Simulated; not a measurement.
# RbGe6: a closer look at a trial structure, part 2 of 4

This session takes a relaxed cell of RbGe6 and sets out to see whether it has a gap, which orbitals make up the states near it and how charge is shared, tighten the relaxation, test it by its phonons and get its elastic tensor.

DFT PBE, scalar-relativistic, plane waves, PAW. The steps go on from the part before.

**4. A stricter relaxation, on the response runs' mesh and smearing**

File input.yaml:

```yaml
crystal:
  lattice:
    - [-3.5988839167, 3.5988839167, 3.5988839167]
    - [3.5988839167, -3.5988839167, 3.5988839167]
    - [3.5988839167, 3.5988839167, -3.5988839167]
  atoms:
    - { symbol: Rb, position: [0.0, 0.0, 0.0] }
    - { symbol: Ge, position: [0.5, 0.75, 0.25] }
    - { symbol: Ge, position: [0.75, 0.25, 0.5] }
    - { symbol: Ge, position: [0.75, 0.5, 0.25] }
    - { symbol: Ge, position: [0.5, 0.25, 0.75] }
    - { symbol: Ge, position: [0.25, 0.75, 0.5] }
    - { symbol: Ge, position: [0.25, 0.5, 0.75] }
basis:
  ecutwfc: 420
kpoints:
  mp_grid: { grid: [8, 8, 8] }
hamiltonian:
  xc: pbe
scf:
  occupations: { method: fermi_dirac, width: 0.15 }
output:
  forces: true
  stress: true
  eigenvalues: true
relax:
  adjacent_minimum: "off"
  f_tol: 0.001
  max_steps: 60
  cell: { stress_tol: 0.01 }
```

On the command line:

```sh
$ dft run input.yaml --threads 1 --pin off --max-ram 2048MiB --backend cpu --events-out ev --progress --plain --runs-dir out
```

The log of the run:

```text
Warning: RAYON_NUM_THREADS=1 ignored (pool sized by the plan → 1); use --threads N
band count auto-derived: 57 (N_el = 93.0; filled up to band 47; 56 by the electrons, moments and atoms)
Engine: dft, aarch64-unknown-linux-gnu
Pseudopotentials: kind: paw
Pseudopotential: Rb, paw, valence charge 9, recommended cutoff 420 eV (normal), Rb.paw
Pseudopotential: Ge, paw, valence charge 14, recommended cutoff 420 eV (normal), Ge.paw
Functional definition: PBE
  parameter kappa = 0.804
  parameter beta = 0.06672455060314922
  exchange = pbe_x(kappa = kappa, mu = beta*pi^2/3)
  correlation = pbe_c(beta = beta)
Crystal: 7 atoms, lattice volume = 186.450 Å³
Basis set: ecut = 420 eV, 3589 PW (Γ), exchange–correlation on 90×90×90 points (8 copies of the dense FFT grid, shifted against one another)
Bands: 57, of which v1, the nominal top of the filled ones, is band 47 counted from 1 (46 counted from 0)
Symmetry: 48 space group operations
Space group: Im-3m (ITA 229), of the structure as read, at distance tolerance 5.7e-5 Å
k-points: 29 of 512
Non-local potential: Rb, projectors of the file, l = 0: 3, l = 1: 2, l = 2: 2
Non-local potential: Ge, projectors of the file, l = 0: 2, l = 1: 2, l = 2: 3, l = 3: 1
PAW form: soft (Blöchl's): semilocal exchange-correlation on the pseudo side does not see the compensation charge
PAW one-centre angular grid: Rb, 110 points (default); XC on 64 Gauss nodes
PAW one-centre angular grid: Ge, 590 points (default); XC on 64 Gauss nodes
Initial density: superposition of atomic densities (neutral atoms: chi_scale 0, normalization atom), corrected by the library's trained network
Initial wavefunctions: pseudopotential atomic-orbital guess
Functional: x = pbe(κ = 0.804, μ = 0.2195149727645171), c = pbe(β = 0.06672455060314922)
SCF iter   1: F=—  HF=-29037.486213 eV  |F-HF|=—  |Δ(HF+E_count)|=         —  Δρ=1.74e-3  dr2=6.28e-3  ethr=1.77e-3  ⟨swp⟩=6.9  Hψ=6178  notcnv=0
preconditioner: auto → LDOS  [metal: Δε(μ)=0.047 eV  Ē_g=21.518 eV  σ=0.150 eV  W_gap=0.08  n_scr=42 (ndim 8)  ℏωp=25.9 eV  f_vac=0.047  D(μ)=2.10/eV (n_scr^D=12)  β→1.0]
SCF iter   2: F=—  HF=-29037.483145 eV  |F-HF|=—  |Δ(HF+E_count)|=   3.07e-3  Δρ=5.24e-4  dr2=4.51e-4  ethr=6.76e-6  ⟨swp⟩=2.0  Hψ=2403  notcnv=0
SCF iter   3: F=—  HF=-29037.483252 eV  |F-HF|=—  |Δ(HF+E_count)|=   1.07e-4  Δρ=2.99e-4  dr2=9.88e-5  ethr=4.85e-7  ⟨swp⟩=2.0  Hψ=3043  notcnv=0
SCF iter   4: F=—  HF=-29037.483190 eV  |F-HF|=—  |Δ(HF+E_count)|=   6.21e-5  Δρ=6.26e-5  dr2=9.68e-6  ethr=1.06e-7  ⟨swp⟩=2.0  Hψ=2981  notcnv=0
SCF iter   5: F=—  HF=-29037.483199 eV  |F-HF|=—  |Δ(HF+E_count)|=   9.54e-6  Δρ=1.73e-5  dr2=7.86e-7  ethr=1.04e-8  ⟨swp⟩=2.0  Hψ=2985  notcnv=0
SCF iter   6: F=-29037.483200 eV  HF=-29037.483200 eV  |F-HF|=1.55e-8  |Δ(HF+E_count)|=   6.59e-7  Δρ=2.83e-6  dr2=2.11e-8  ethr=1.08e-10  ⟨swp⟩=7.3  Hψ=7341  notcnv=0
SCF 1 converged in 6 iterations: F = -29037.483200 eV  dr2 = 2.11e-8
relax step   1: F+E_penalty+E_count = -29037.48319996 eV  Δ(F+E_penalty+E_count) = +0.000e0 eV  max|allowed force component| = 3.518e-17 eV/Å  Δτ_max = 0.0000 Å  P = +0.089 GPa  Ω = 186.450 Å³  (6 SCF iters, dr2 threshold 1.00e-7 eV, accepted)
Crystal: 7 atoms, lattice volume = 186.744 Å³
Initial density: handed on by an earlier stage of this run
Initial wavefunctions: those handed on with the density
iter 1 solved again at ethr=4.81e-9 eV; its pass at ethr=3.10e-3 eV (dr2=4.48e-6 eV) is discarded
SCF iter   1: F=—  HF=-29037.483257 eV  |F-HF|=—  |Δ(HF+E_count)|=         —  Δρ=4.98e-5  dr2=3.94e-6  ethr=4.81e-9  ⟨swp⟩=3.0  Hψ=7403  notcnv=0
preconditioner: auto → LDOS  [metal: Δε(μ)=0.051 eV  Ē_g=21.520 eV  σ=0.150 eV  W_gap=0.08  n_scr=42 (ndim 8)  ℏωp=25.9 eV  f_vac=0.045  D(μ)=2.11/eV (n_scr^D=12)  β→1.0]
SCF iter   2: F=—  HF=-29037.483264 eV  |F-HF|=—  |Δ(HF+E_count)|=   7.27e-6  Δρ=9.48e-6  dr2=1.83e-7  ethr=4.24e-9  ⟨swp⟩=2.0  Hψ=2106  notcnv=0
SCF iter   3: F=—  HF=-29037.483264 eV  |F-HF|=—  |Δ(HF+E_count)|=   4.17e-8  Δρ=4.98e-6  dr2=3.09e-8  ethr=2.11e-11  ⟨swp⟩=6.4  Hψ=6780  notcnv=0
SCF iter   4: F=-29037.483264 eV  HF=-29037.483264 eV  |F-HF|=1.26e-8  |Δ(HF+E_count)|=   2.46e-8  Δρ=1.85e-6  dr2=7.77e-9  ethr=2.11e-11  ⟨swp⟩=4.0  Hψ=5791  notcnv=0
SCF 2 converged in 4 iterations: F = -29037.483264 eV  dr2 = 7.77e-9
relax step   2: F+E_penalty+E_count = -29037.48326438 eV  Δ(F+E_penalty+E_count) = -6.443e-5 eV  max|allowed force component| = 3.999e-17 eV/Å  Δτ_max = 0.0000 Å  P = +0.021 GPa  Ω = 186.744 Å³  energy of the carried Pulay correction = -3.613e-5 eV  (4 SCF iters, dr2 threshold 1.96e-8 eV, accepted)
Crystal: 7 atoms, lattice volume = 186.838 Å³
iter 1 solved again at ethr=5.45e-10 eV; its pass at ethr=3.10e-3 eV (dr2=5.06e-7 eV) is discarded
SCF iter   1: F=—  HF=-29037.483252 eV  |F-HF|=—  |Δ(HF+E_count)|=         —  Δρ=1.63e-5  dr2=4.28e-7  ethr=5.45e-10  ⟨swp⟩=3.0  Hψ=7383  notcnv=0
preconditioner: auto → LDOS  [metal: Δε(μ)=0.051 eV  Ē_g=21.518 eV  σ=0.150 eV  W_gap=0.08  n_scr=42 (ndim 8)  ℏωp=25.9 eV  f_vac=0.045  D(μ)=2.11/eV (n_scr^D=12)  β→1.0]
SCF iter   2: F=—  HF=-29037.483259 eV  |F-HF|=—  |Δ(HF+E_count)|=   6.78e-6  Δρ=2.69e-6  dr2=1.63e-8  ethr=4.60e-10  ⟨swp⟩=2.0  Hψ=2108  notcnv=0
SCF iter   3: F=—  HF=-29037.483259 eV  |F-HF|=—  |Δ(HF+E_count)|=   5.70e-9  Δρ=9.75e-7  dr2=2.97e-9  ethr=1.24e-12  ⟨swp⟩=5.4  Hψ=6343  notcnv=0
SCF iter   4: F=-29037.483259 eV  HF=-29037.483259 eV  |F-HF|=1.06e-9  |Δ(HF+E_count)|=  6.95e-10  Δρ=6.24e-7  dr2=4.31e-10  ethr=1.24e-12  ⟨swp⟩=4.0  Hψ=5873  notcnv=0
SCF 3 converged in 4 iterations: F = -29037.483259 eV  dr2 = 4.31e-10
relax step   3: F+E_penalty+E_count = -29037.48325913 eV  Δ(F+E_penalty+E_count) = +5.257e-6 eV  max|allowed force component| = 6.089e-17 eV/Å  Δτ_max = 0.0000 Å  P = +0.000 GPa  Ω = 186.838 Å³  energy of the carried Pulay correction = -4.771e-5 eV  (4 SCF iters, dr2 threshold 1.15e-9 eV, accepted)
Initial wavefunctions: pseudopotential atomic-orbital guess (no wavefunctions were taken with the density)
iter 1 solved again at ethr=5.58e-8 eV; its pass at ethr=3.10e-3 eV (dr2=5.19e-5 eV) is discarded
SCF iter   1: F=—  HF=-29037.483247 eV  |F-HF|=—  |Δ(HF+E_count)|=         —  Δρ=1.58e-6  dr2=2.10e-9  ethr=5.58e-8  ⟨swp⟩=3.5  Hψ=11092  notcnv=0
eigensolver tolerance schedule: the retry pair's looser diagonalisation over-reported the residual by 24693.04 of it (diagonalisation noise at 0.80 of the residual, at the tolerance the schedule requests for it); recorded, not acted on — ethr = c·dr2/N_el stays at c = 1.0e-1
SCF iter   2: F=—  HF=-29037.483305 eV  |F-HF|=—  |Δ(HF+E_count)|=   5.83e-5  Δρ=1.02e-6  dr2=1.50e-9  ethr=2.26e-12  ⟨swp⟩=3.7  Hψ=4134  notcnv=0
SCF iter   3: F=—  HF=-29037.483305 eV  |F-HF|=—  |Δ(HF+E_count)|=  4.95e-10  Δρ=1.78e-7  dr2=5.05e-11  ethr=1.61e-12  ⟨swp⟩=2.0  Hψ=2808  notcnv=0
SCF iter   4: F=—  HF=-29037.483305 eV  |F-HF|=—  |Δ(HF+E_count)|=  2.18e-11  Δρ=1.18e-7  dr2=1.42e-11  ethr=1.00e-12  ⟨swp⟩=2.0  Hψ=2932  notcnv=0
SCF iter   5: F=-29037.483305 eV  HF=-29037.483305 eV  |F-HF|=1.09e-11  |Δ(HF+E_count)|=  2.18e-11  Δρ=1.53e-8  dr2=8.44e-13  ethr=1.00e-12  ⟨swp⟩=5.3  Hψ=7173  notcnv=0
SCF 4 converged in 5 iterations: F = -29037.483305 eV  dr2 = 8.44e-13
relax step   4: F+E_penalty+E_count = -29037.48330545 eV  Δ(F+E_penalty+E_count) = -4.632e-5 eV  max|allowed force component| = 4.767e-17 eV/Å  Δτ_max = 0.0000 Å  P = +0.000 GPa  Ω = 186.838 Å³  stress off target by 7.36e-5 GPa  SCF on the basis re-selected at this cell (its energy is not comparable with the rows above)  (5 SCF iters)
basis re-selected at this cell: Δ(F+E_penalty+E_count) = -4.632e-5 eV, ΔP = +0.000 GPa vs the last step (what re-selecting the basis moved, of the pressure what is left beyond the Pulay correction that the steps carried, after the strain that the cell walked since its last selection, with what the two solves' SCF thresholds leave and, on support functions, any second-order correction that the steps lacked; it is no measure of the basis error at this ecutwfc). This SCF's stress stands 7.36e-5 GPa from its target on what of the cell is left free (relax.cell.stress_tol is 1.00e-2 GPa) and its largest allowed force component is 4.77e-17 eV/Å (relax.f_tol is 1.00e-3 eV/Å): within both
SCF converged after 5 iterations
Free energy (F): -29037.483305 eV
Harris-Foulkes:  -29037.483305 eV  (|F-HF|=1.09e-11)
Internal energy: -29037.327211 eV  (E = F + TS)
E sigma→0 (E₀):  -29037.405258 eV
Entropy (-TS):   -0.156095 eV (-22.299 meV/atom)
Fermi energy:    7.523215 eV
--- Per-component energies (eV) ---
  E_band       = -1048.845748
  E_kinetic    = 856.956788
  E_local      = -16740.369032  (includes V_loc(G=0)·N_el)
  E_nonlocal   = 2678.169433
  E_hartree    = 7291.566120
  E_xc         = -582.588196
  E_vxc        = -522.463249  (∫ρ·V_xc dr)
  E_paw        = -14731.569757  (= ΣΔE_a)
  E_vpaw       = -1904.273856  (= ΣTr[D̂ρ^β])
  E_aug_tail   = 0.001844  (compensation charges beyond the density's cutoff)
  E_ewald      = -7809.494411
  E_smearing   = -0.156095  (= −TS)
  E_closure    = 0.000000  (closes the sum)
  Σ components = -29037.483305   (vs F -29037.483305, Δ=0.00e0)
--- Forces (eV/Å), atoms counted from 1 ---
  atom   1  Rb    -0.00000000     0.00000000     0.00000000
  atom   2  Ge     0.00000000    -0.00000000     0.00000000
  atom   3  Ge     0.00000000     0.00000000     0.00000000
  atom   4  Ge     0.00000000     0.00000000     0.00000000
  atom   5  Ge     0.00000000     0.00000000    -0.00000000
  atom   6  Ge     0.00000000     0.00000000    -0.00000000
  atom   7  Ge    -0.00000000     0.00000000     0.00000000
  max |Σ_I F_I| component: 5.84e-17 eV/Å
--- Stress (GPa, compression-positive) ---
        0.000074      -0.000000      -0.000000
        0.000000       0.000074      -0.000000
       -0.000000       0.000000       0.000074
  P = ⅓ Tr σ = 0.0001 GPa (0.001 kbar)
--- Band table (eV; the first three rows and the last of 29) ---
  k-point 0: bands = ["-20.4894", "-17.3707", "-17.3707", "-17.3707", "-17.3566", "-17.3398", "-17.3398", "-17.3398", "-17.2852", "-17.2852", "-17.2591", "-17.2591", "-17.2591", "-17.2560", "-17.2560", "-17.2116", "-17.2116", "-17.2116", "-17.1688", "-17.1688", "-17.1636", "-17.1636", "-17.1636", "-17.1595", "-17.1595", "-17.1595", "-17.1495", "-17.1242", "-17.1014", "-17.1014", "-17.1014", "-4.6601", "-4.6017", "-4.6017", "-4.6017", "-0.7988", "-0.7988", "-0.7988", "-0.2971", "-0.2971", "4.4521", "4.4521", "4.4521", "5.2083", "5.2083", "5.2083", "8.3245", "8.3245", "9.4421", "9.4421", "9.4421", "9.7611", "12.9799", "12.9799", "12.9799", "13.0559", "13.0559"]
  k-point 1: bands = ["-20.4894", "-17.3732", "-17.3717", "-17.3682", "-17.3557", "-17.3385", "-17.3366", "-17.3350", "-17.2900", "-17.2862", "-17.2631", "-17.2578", "-17.2575", "-17.2571", "-17.2562", "-17.2140", "-17.2135", "-17.2082", "-17.1793", "-17.1790", "-17.1642", "-17.1636", "-17.1620", "-17.1605", "-17.1540", "-17.1516", "-17.1478", "-17.1227", "-17.1030", "-17.0996", "-17.0971", "-4.7217", "-4.6028", "-4.6024", "-4.4698", "-1.4197", "-1.0278", "-0.8260", "0.0202", "0.3449", "4.3017", "4.3465", "4.6067", "5.0701", "5.2607", "5.4428", "8.0022", "8.1557", "9.4553", "9.4710", "10.0322", "10.0935", "11.8340", "12.0781", "12.1147", "12.6434", "13.1833"]
  k-point 2: bands = ["-20.4893", "-17.3780", "-17.3744", "-17.3615", "-17.3510", "-17.3353", "-17.3302", "-17.3241", "-17.2999", "-17.2883", "-17.2746", "-17.2589", "-17.2568", "-17.2568", "-17.2551", "-17.2210", "-17.2175", "-17.2008", "-17.1928", "-17.1858", "-17.1685", "-17.1681", "-17.1668", "-17.1548", "-17.1531", "-17.1450", "-17.1349", "-17.1222", "-17.1074", "-17.0946", "-17.0887", "-4.7535", "-4.6057", "-4.6043", "-4.2345", "-2.1674", "-1.3025", "-0.8890", "0.5317", "1.1427", "4.0541", "4.0829", "4.7088", "5.0279", "5.3961", "5.8794", "7.7048", "7.8470", "9.5262", "9.7465", "10.5452", "10.6037", "10.7946", "11.2008", "11.6342", "11.8550", "13.0203"]
  k-point 28: bands = ["-20.4891", "-17.3606", "-17.3606", "-17.3606", "-17.3338", "-17.3058", "-17.3058", "-17.3058", "-17.3037", "-17.3037", "-17.3037", "-17.2956", "-17.2956", "-17.2944", "-17.2342", "-17.2342", "-17.2342", "-17.1852", "-17.1852", "-17.1852", "-17.1841", "-17.1841", "-17.1786", "-17.1786", "-17.1267", "-17.1267", "-17.1267", "-17.1069", "-17.0885", "-17.0885", "-17.0885", "-4.6280", "-4.6280", "-4.6280", "-3.3431", "-3.3431", "-1.1078", "-1.1078", "-1.1078", "2.1528", "5.2924", "5.2924", "5.2924", "6.2596", "7.1433", "7.1433", "7.1433", "7.1611", "7.1611", "7.1611", "9.9894", "11.2480", "11.7742", "11.7742", "11.7742", "11.9213", "11.9213"]
--- Relaxed structure (3 steps of the walk, 3 accepted, 1 SCFs on fresh bases) ---
  F+E_penalty+E_count = -29037.48330545 eV   max|allowed force component| = 4.767e-17 eV/Å   (the final SCF, on the basis selected at the relaxed cell)
  cell:  # Å, volume = 186.8376 Å³
    - [-3.601372712716704, 3.601372712716704, 3.601372712716704]
    - [3.601372712716704, -3.601372712716704, 3.601372712716704]
    - [3.601372712716704, 3.601372712716704, -3.601372712716704]
  atoms:
    - { symbol: Rb, position: [5.3081630084982396e-36, -6.470334656397317e-37, -2.824549936542667e-36] }
    - { symbol: Ge, position: [0.5, 0.75, 0.25] }
    - { symbol: Ge, position: [0.75, 0.25, 0.5] }
    - { symbol: Ge, position: [0.75, 0.5, 0.25] }
    - { symbol: Ge, position: [0.5, 0.25, 0.75] }
    - { symbol: Ge, position: [0.25, 0.75, 0.5] }
    - { symbol: Ge, position: [0.25, 0.5, 0.75] }
```

Run time: 74 s. Hardware: 1 thread of Arm Neoverse V1, shared host; peak memory 0.56 GiB.

Relaxation path:

```
step  E - E(step 1) (eV/cell)  largest force component (eV/Å)  pressure (GPa)  volume (Å³)
   1                   0.0000                          0.0000            0.09       186.45
   2                  -0.0001                          0.0000            0.02       186.74
   3                  -0.0001                          0.0000            0.00       186.84
   4                  -0.0001                          0.0000            0.00       186.84
```

Step 1 is the start. Step 4 repeats the geometry before it on a plane-wave basis chosen anew for that cell, so its energy need not be comparable with the rows above.

Lengths and angles in the start's conventional setting:

|  | before | after | change |
| --- | --- | --- | --- |
| a (Å) | 7.198 | 7.203 | +0.1 % |
| b (Å) | 7.198 | 7.203 | +0.1 % |
| c (Å) | 7.198 | 7.203 | +0.1 % |
| volume (Å³/atom) | 26.64 | 26.69 | +0.2 % |
| shortest distance (Å) | 2.545 | 2.547 | +0.1 % |
| space group (0.01 Å) | Im-3m | Im-3m | same |

Forces and stress were held to the start's 48 operations: a distortion of lower symmetry was not tested.

(Part 2 of 4 ends here.)
